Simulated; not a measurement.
# TePdSe (P3m1): a series of runs

The runs below take TePdSe through band structure, phonons, with PBEsol.

Everything below comes from runs of the program. Logs are shortened: lines on timing, memory, paths and dates and some standing lists are left out, and cuts for length are marked.

## 1. The structure

It takes space group P3m1 (No. 156, trigonal). The conventional cell has a = 3.927 Å, b = 3.927 Å, c = 5.029 Å, α = 90.00°, β = 90.00°, γ = 120.00°. Te (site symmetry 3m) has 3 Pd at 2.66 Å as nearest neighbours. Pd (site symmetry 3m) is surrounded by 3 Se at 2.60 Å and 3 Te at 2.66 Å. Around Se (site symmetry 3m) lie 3 Pd at 2.60 Å.

The cell comes from a database or a generator and needn't be the stable form of this composition.

## 2. Band structure, PBEsol, spin-orbit coupling, no magnetisation

input.yaml reads:

```yaml
crystal:
  lattice:
    - [3.9274424298, 0.0, 0.0]
    - [-1.9637212149, 3.4012649161, 0.0]
    - [0.0, 0.0, 5.02889425]
  atoms:
    - { symbol: Te, position: [0.0, 0.0, 0.73054879] }
    - { symbol: Pd, position: [0.3333333333, 0.6666666667, 0.00891063] }
    - { symbol: Se, position: [0.6666666667, 0.3333333333, 0.26054058] }
hamiltonian:
  xc: pbesol
  pseudopotentials: { kind: paw_fr }
magnetization:
  noncollinear: true
  spin_orbit: true
kpoints:
  mp_grid: { grid: [8, 8, 5] }
  band_path:
    path:
      - [[0.0, 0.0, 0.0], [0.5, 0.0, 0.0], [0.3333333333, 0.3333333333, 0.0], [0.0, 0.0, 0.0], [0.0, 0.0, 0.5], [0.5, 0.0, 0.5], [0.3333333333, 0.3333333333, 0.5], [0.0, 0.0, 0.5]]
      - [[0.5, 0.0, 0.5], [0.5, 0.0, 0.0]]
      - [[0.3333333333, 0.3333333333, 0.0], [0.3333333333, 0.3333333333, 0.5]]
    npoints: 14
scf:
  occupations: { method: fermi_dirac, width: 0.05 }
  n_extra_bands: 7
output:
  forces: true
  stress: true
  eigenvalues: true
  fatbands: false
```

Potentials or basis: built-in PAW.

Started as:

```sh
> dft run input.yaml --threads 2 --pin off --max-ram 5632MiB --backend cpu --events-out ev --progress --plain --runs-dir out
```

Log:

```text
Warning: RAYON_NUM_THREADS=2 ignored (pool sized by the plan → 2); use --threads N
scf.n_extra_bands = 7 over 50 filled bands (N_el = 50.0): the run solves 57 bands
Engine: dft, aarch64-unknown-linux-gnu
Pseudopotentials: kind: paw_fr
Pseudopotential: Te, paw_fr, valence charge 16, recommended cutoff 420 eV (normal), Te.paw#standard-fr
Pseudopotential: Pd, paw_fr, valence charge 18, recommended cutoff 420 eV (normal), Pd.paw#standard-fr
Pseudopotential: Se, paw_fr, valence charge 16, recommended cutoff 420 eV (normal), Se.paw#standard-fr
Functional definition: PBEsol
  exchange = pbesol_x
  correlation = pbesol_c
non-collinear run that drives no moment, with spin-orbit: no starting moment large enough to seed its density (crystal.atoms[].spin), no starting occupations that ask for one, no magnetisation constraint and no magnetic field, so the semilocal B_xc is pinned to zero
Crystal: 3 atoms, lattice volume = 67.177 Å³
Basis set: ecut = 420 eV, 1325 PW (Γ), exchange–correlation on 54×54×72 points (8 copies of the dense FFT grid, shifted against one another)
Bands: 57, of which v1, the nominal top of the filled ones, is band 50 counted from 1 (49 counted from 0)
Symmetry: 6 space group operations + 6 with time reversal
Magnetic group: BNS 156.50 (UNI 1280), of the structure as read, at distance tolerance 4.1e-5 Å
k-points: 40 of 320 (time reversal used)
Projection manifold: j_resolved (fully-relativistic pseudo-atomic orbitals)
Non-local potential: Te, projectors of the file, l = 0: 2, l = 1: 4, l = 2: 4, l = 3: 4
Non-local potential: Pd, projectors of the file, l = 0: 2, l = 1: 4, l = 2: 4, l = 3: 2
Non-local potential: Se, projectors of the file, l = 0: 2, l = 1: 4, l = 2: 6, l = 3: 2
PAW form: soft (Blöchl's): semilocal exchange-correlation on the pseudo side does not see the compensation charge
PAW frozen core: Te, regenerated for the run's functional, and the local potential with it (the file was generated under x = pbe(κ = 0.804, μ = 0.2195149727645171), c = pbe(β = 0.06672455060314922))
PAW frozen core: Pd, regenerated for the run's functional, and the local potential with it (the file was generated under x = pbe(κ = 0.804, μ = 0.2195149727645171), c = pbe(β = 0.06672455060314922))
PAW frozen core: Se, regenerated for the run's functional, and the local potential with it (the file was generated under x = pbe(κ = 0.804, μ = 0.2195149727645171), c = pbe(β = 0.06672455060314922))
PAW one-centre angular grid: Te, 590 points (default); XC on 64 Gauss nodes
PAW one-centre angular grid: Pd, 590 points (default); XC on 64 Gauss nodes
PAW one-centre angular grid: Se, 590 points (default); XC on 96 Gauss nodes
Initial density: superposition of atomic densities (chi_scale 0.1, normalization cell, long waves kept (reshape's long-wave potential 0.02 eV rms))
Initial wavefunctions: pseudopotential atomic-orbital guess
Functional: x = pbesol(κ = 0.804, μ = 0.12345679012345678), c = pbesol(β = 0.046)
SCF iter   1: F=—  HF=-19241.176100 eV  |F-HF|=—  |Δ(HF+E_count)|=         —  Δρ=1.41e-1  dr2=1.96e1  dr2_m=0.00e0 (ungated)  ethr=3.10e-3  |M|=0.00e0 ∫|m|=0.00e0 μB  |m|>n=0.0e0 m-floor=0.0e0 τ_xc=0.0e0  β_m=0.30  ⟨swp⟩=10.2  Hψ=12047  notcnv=0
preconditioner: auto → Kerker (q_TF=auto, 2.597 Å⁻¹)  [metal: Δε(μ)=0.032 eV  Ē_g=7.792 eV  σ=0.050 eV  W_gap=0.16  n_scr=22 (ndim 8)  ℏωp=21.2 eV  f_vac=0.010  D(μ)=0.48/eV (n_scr^D=0)]
spin=Noncollinear: Kerker preconditioning applied to the charge; magnetization (m_x, m_y, m_z) channels mix plain (no charge-response kernel on spin).
SCF iter   2: F=—  HF=-19238.664893 eV  |F-HF|=—  |Δ(HF+E_count)|=    2.51e0  Δρ=4.28e-2  dr2=1.94e0  dr2_m=0.00e0 (ungated)  ethr=3.10e-3  |M|=0.00e0 ∫|m|=0.00e0 μB  |m|>n=0.0e0 m-floor=0.0e0 τ_xc=0.0e0  β_m=0.35  ⟨swp⟩=3.0  Hψ=5076  notcnv=0  defer=25
SCF iter   3: F=—  HF=-19238.365505 eV  |F-HF|=—  |Δ(HF+E_count)|=   2.99e-1  Δρ=2.23e-2  dr2=4.63e-1  dr2_m=0.00e0 (ungated)  ethr=3.10e-3  |M|=0.00e0 ∫|m|=0.00e0 μB  |m|>n=0.0e0 m-floor=0.0e0 τ_xc=0.0e0  β_m=0.59  ⟨swp⟩=2.0  Hψ=2888  notcnv=0  defer=30
SCF iter   4: F=—  HF=-19238.259110 eV  |F-HF|=—  |Δ(HF+E_count)|=   1.06e-1  Δρ=5.48e-3  dr2=2.44e-2  dr2_m=0.00e0 (ungated)  ethr=9.26e-4  |M|=0.00e0 ∫|m|=0.00e0 μB  |m|>n=0.0e0 m-floor=0.0e0 τ_xc=0.0e0  β_m=0.61  ⟨swp⟩=3.2  Hψ=3393  notcnv=0  defer=30
SCF iter   5: F=—  HF=-19238.254911 eV  |F-HF|=—  |Δ(HF+E_count)|=   4.20e-3  Δρ=2.12e-3  dr2=3.79e-3  dr2_m=0.00e0 (ungated)  ethr=4.88e-5  |M|=0.00e0 ∫|m|=0.00e0 μB  |m|>n=0.0e0 m-floor=0.0e0 τ_xc=0.0e0  β_m=0.78  ⟨swp⟩=2.6  Hψ=3686  notcnv=0  defer=30
SCF iter   6: F=—  HF=-19238.254200 eV  |F-HF|=—  |Δ(HF+E_count)|=   7.11e-4  Δρ=5.73e-4  dr2=4.49e-4  dr2_m=0.00e0 (ungated)  ethr=7.59e-6  |M|=0.00e0 ∫|m|=0.00e0 μB  |m|>n=0.0e0 m-floor=0.0e0 τ_xc=0.0e0  β_m=0.89  ⟨swp⟩=2.2  Hψ=3312  notcnv=0  defer=30
SCF iter   7: F=—  HF=-19238.254147 eV  |F-HF|=—  |Δ(HF+E_count)|=   5.28e-5  Δρ=1.91e-4  dr2=4.49e-5  dr2_m=0.00e0 (ungated)  ethr=8.98e-7  |M|=0.00e0 ∫|m|=0.00e0 μB  |m|>n=0.0e0 m-floor=0.0e0 τ_xc=0.0e0  β_m=0.92  ⟨swp⟩=2.0  Hψ=3047  notcnv=0  defer=30
SCF iter   8: F=—  HF=-19238.254142 eV  |F-HF|=—  |Δ(HF+E_count)|=   5.62e-6  Δρ=8.20e-5  dr2=6.94e-6  dr2_m=0.00e0 (ungated)  ethr=8.97e-8  |M|=0.00e0 ∫|m|=0.00e0 μB  |m|>n=0.0e0 m-floor=0.0e0 τ_xc=0.0e0  β_m=0.96  ⟨swp⟩=2.0  Hψ=3945  notcnv=0  defer=30
SCF iter   9: F=—  HF=-19238.254141 eV  |F-HF|=—  |Δ(HF+E_count)|=   5.73e-7  Δρ=2.34e-5  dr2=6.76e-7  dr2_m=0.00e0 (ungated)  ethr=1.39e-8  |M|=0.00e0 ∫|m|=0.00e0 μB  |m|>n=0.0e0 m-floor=0.0e0 τ_xc=0.0e0  β_m=0.96  ⟨swp⟩=2.5  Hψ=3330  notcnv=0  defer=30
SCF iter  10: F=-19238.254141 eV  HF=-19238.254141 eV  |F-HF|=2.15e-8  |Δ(HF+E_count)|=   5.59e-8  Δρ=9.48e-6  dr2=9.03e-8  dr2_m=0.00e0 (ungated)  ethr=2.00e-10  |M|=0.00e0 ∫|m|=0.00e0 μB  |m|>n=0.0e0 m-floor=0.0e0 τ_xc=0.0e0  ⟨swp⟩=11.2  Hψ=9841  notcnv=0
SCF 1 converged in 10 iterations: F = -19238.254141 eV  dr2 = 9.03e-8
NSCF: frozen V_eff on 129 k-points
SCF converged after 10 iterations
Magnetization: |M| = 0.0000 μB,  M = (+0.0000, +0.0000, +0.0000) μB
Absolute magnetization: 0.0000 μB (∫|m|)
  site 0: m = (+0.0000, +0.0000, +0.0000) μB, |m| = 0.0000 μB  (R = 1.10 Å)
  site 1: m = (+0.0000, +0.0000, +0.0000) μB, |m| = 0.0000 μB  (R = 1.07 Å)
  site 2: m = (+0.0000, +0.0000, +0.0000) μB, |m| = 0.0000 μB  (R = 1.07 Å)
Free energy (F): -19238.254141 eV
Harris-Foulkes:  -19238.254141 eV  (|F-HF|=2.15e-8)
Internal energy: -19238.240961 eV  (E = F + TS)
E sigma→0 (E₀):  -19238.247551 eV
Entropy (-TS):   -0.013180 eV (-4.393 meV/atom)
Fermi energy:    12.271344 eV
--- Per-component energies (eV) ---
  E_band       = -827.337188
  E_kinetic    = 811.824209
  E_local      = -5859.505790  (includes V_loc(G=0)·N_el)
  E_nonlocal   = -681.172333
  E_hartree    = 2904.144476
  E_xc         = -394.477408
  E_vxc        = -413.535402  (∫ρ·V_xc dr)
  E_paw        = -10142.699922  (= ΣΔE_a)
  E_vpaw       = -493.242230  (= ΣTr[D̂ρ^β])
  E_aug_tail   = -0.000635  (compensation charges beyond the density's cutoff)
  E_ewald      = -5878.048567
  E_core_change = 1.695009  (= ΣΔE_core)
  E_smearing   = -0.013180  (= −TS)
  E_closure    = -0.000000  (closes the sum)
  Σ components = -19238.254141   (vs F -19238.254141, Δ=0.00e0)
--- Forces (eV/Å), atoms counted from 1 ---
  atom   1  Te     0.00000000     0.00000000     0.00459211
  atom   2  Pd     0.00000000    -0.00000000     0.12415139
  atom   3  Se    -0.00000000    -0.00000000    -0.12882339
  max |Σ_I F_I| component: 7.99e-5 eV/Å
--- Stress (GPa, compression-positive) ---
       -2.726844      -0.000000      -0.000000
       -0.000000      -2.726844      -0.000000
       -0.000000      -0.000000      -3.054812
  P = ⅓ Tr σ = -2.8362 GPa (-28.362 kbar)
--- Band table (eV; the first three rows and the last of 40) ---
  k-point 0: bands = ["-72.7969", "-72.7969", "-41.6656", "-41.6656", "-37.1933", "-37.1933", "-37.1494", "-37.1494", "-36.3853", "-36.3853", "-36.3572", "-36.3572", "-35.4933", "-35.4933", "-35.4811", "-35.4811", "-35.4577", "-35.4577", "-25.8779", "-25.8779", "-25.8648", "-25.8648", "-24.4109", "-24.4109", "-24.4051", "-24.4051", "-24.3939", "-24.3939", "-2.0018", "-2.0018", "1.2006", "1.2006", "6.1284", "6.1284", "7.1183", "7.1183", "7.1300", "7.1300", "8.8900", "8.8900", "8.9729", "8.9729", "10.0723", "10.0723", "11.6276", "11.6276", "12.1070", "12.1070", "12.9555", "12.9555", "13.3789", "13.3789", "13.8374", "13.8374", "15.5324", "15.5324", "17.4481"]
  k-point 1: bands = ["-72.7969", "-72.7969", "-41.6656", "-41.6656", "-37.1934", "-37.1933", "-37.1494", "-37.1494", "-36.3853", "-36.3853", "-36.3572", "-36.3572", "-35.4933", "-35.4933", "-35.4811", "-35.4811", "-35.4577", "-35.4577", "-25.8779", "-25.8779", "-25.8648", "-25.8648", "-24.4108", "-24.4108", "-24.4051", "-24.4051", "-24.3939", "-24.3939", "-1.8401", "-1.8401", "0.7598", "0.7598", "6.7323", "6.7323", "7.1495", "7.1500", "7.1700", "7.1700", "8.8862", "8.8862", "8.9582", "8.9588", "10.0609", "10.0609", "11.3317", "11.3317", "11.8166", "11.8211", "12.7900", "12.7900", "13.4722", "13.4722", "13.7773", "13.7809", "16.0226", "16.0226", "18.0936"]
  k-point 2: bands = ["-72.7969", "-72.7969", "-41.6656", "-41.6656", "-37.1934", "-37.1934", "-37.1494", "-37.1494", "-36.3853", "-36.3853", "-36.3572", "-36.3572", "-35.4933", "-35.4933", "-35.4811", "-35.4811", "-35.4577", "-35.4577", "-25.8779", "-25.8779", "-25.8648", "-25.8648", "-24.4108", "-24.4108", "-24.4051", "-24.4051", "-24.3939", "-24.3939", "-1.4535", "-1.4535", "0.0072", "0.0072", "7.2021", "7.2025", "7.2213", "7.2213", "7.8698", "7.8698", "8.8999", "8.8999", "8.9373", "8.9378", "9.9536", "9.9536", "11.0292", "11.0292", "11.4869", "11.4891", "11.5030", "11.5030", "13.9659", "13.9659", "14.3339", "14.3357", "17.0372", "17.0372", "18.5225"]
  k-point 39: bands = ["-72.7967", "-72.7967", "-41.6669", "-41.6669", "-37.1964", "-37.1949", "-37.1509", "-37.1499", "-36.3859", "-36.3847", "-36.3588", "-36.3574", "-35.4931", "-35.4927", "-35.4817", "-35.4815", "-35.4577", "-35.4575", "-25.8775", "-25.8771", "-25.8634", "-25.8627", "-24.4093", "-24.4090", "-24.4055", "-24.4054", "-24.3910", "-24.3905", "-0.7046", "-0.6955", "0.9571", "0.9696", "6.4113", "6.5086", "6.7557", "6.7887", "7.6711", "7.7716", "8.2581", "8.2973", "8.5563", "8.5816", "8.9602", "9.0670", "9.2389", "9.2643", "9.8400", "9.8769", "10.1029", "10.1534", "13.6782", "13.8859", "14.4500", "14.5269", "18.4589", "18.5411", "19.2996"]
```

Wall time 51 s (2 threads of Arm Neoverse V2, shared host); peak memory 0.81 GiB.

What came out:

| Item | Value |
| --- | --- |
| Free energy | -19238.2541 eV |
| Pressure | -2.8 GPa |
| Largest force | 0.129 eV/Å |
| Band gap on the k mesh | none (metal or under the smearing width) |

Forces in eV/Å, atoms in the order of the input:
```
Te   0.000  0.000  0.005
Pd   0.000  0.000  0.124
Se   0.000  0.000 -0.129
```

Stress tensor (GPa, compression positive):
```
-2.73  0.00  0.00
 0.00 -2.73  0.00
 0.00  0.00 -3.05
```

Levels at the corners of the path, in eV from the Fermi level:
```csv
point,band 46,band 47,band 48,band 49,band 50,band 51,band 52,band 53,band 54,band 55
Γ,-0.64,-0.16,-0.16,0.68,0.68,1.11,1.11,1.57,1.57,3.26
M,-2.99,-2.77,-2.77,-2.29,-2.29,0.19,0.19,2.22,2.22,4.50
K,-1.70,-1.59,-1.51,-1.49,-1.37,-0.62,-0.55,-0.16,-0.15,4.29
Γ,-0.64,-0.16,-0.16,0.68,0.68,1.11,1.11,1.57,1.57,3.26
A,-1.22,-1.07,-1.07,-0.83,-0.83,1.78,1.78,2.16,2.16,5.04
L,-2.64,-1.95,-1.95,-0.51,-0.51,0.31,0.31,1.28,1.28,4.94
H,-3.06,-2.49,-2.41,-2.39,-2.29,1.81,2.10,2.41,2.53,6.81
A,-1.22,-1.07,-1.07,-0.83,-0.83,1.78,1.78,2.16,2.16,5.04
L,-2.64,-1.95,-1.95,-0.51,-0.51,0.31,0.31,1.28,1.28,4.94
M,-2.99,-2.77,-2.77,-2.29,-2.29,0.19,0.19,2.22,2.22,4.50
K,-1.70,-1.59,-1.51,-1.49,-1.37,-0.62,-0.55,-0.16,-0.15,4.29
H,-3.06,-2.49,-2.41,-2.39,-2.29,1.81,2.10,2.41,2.53,6.81
```

Caveat: the PAW data sets come from PBE, with cores solved anew for the run's functional, which leaves a small shift of forces and pressure.

(Part 1 of 2 ends here.)
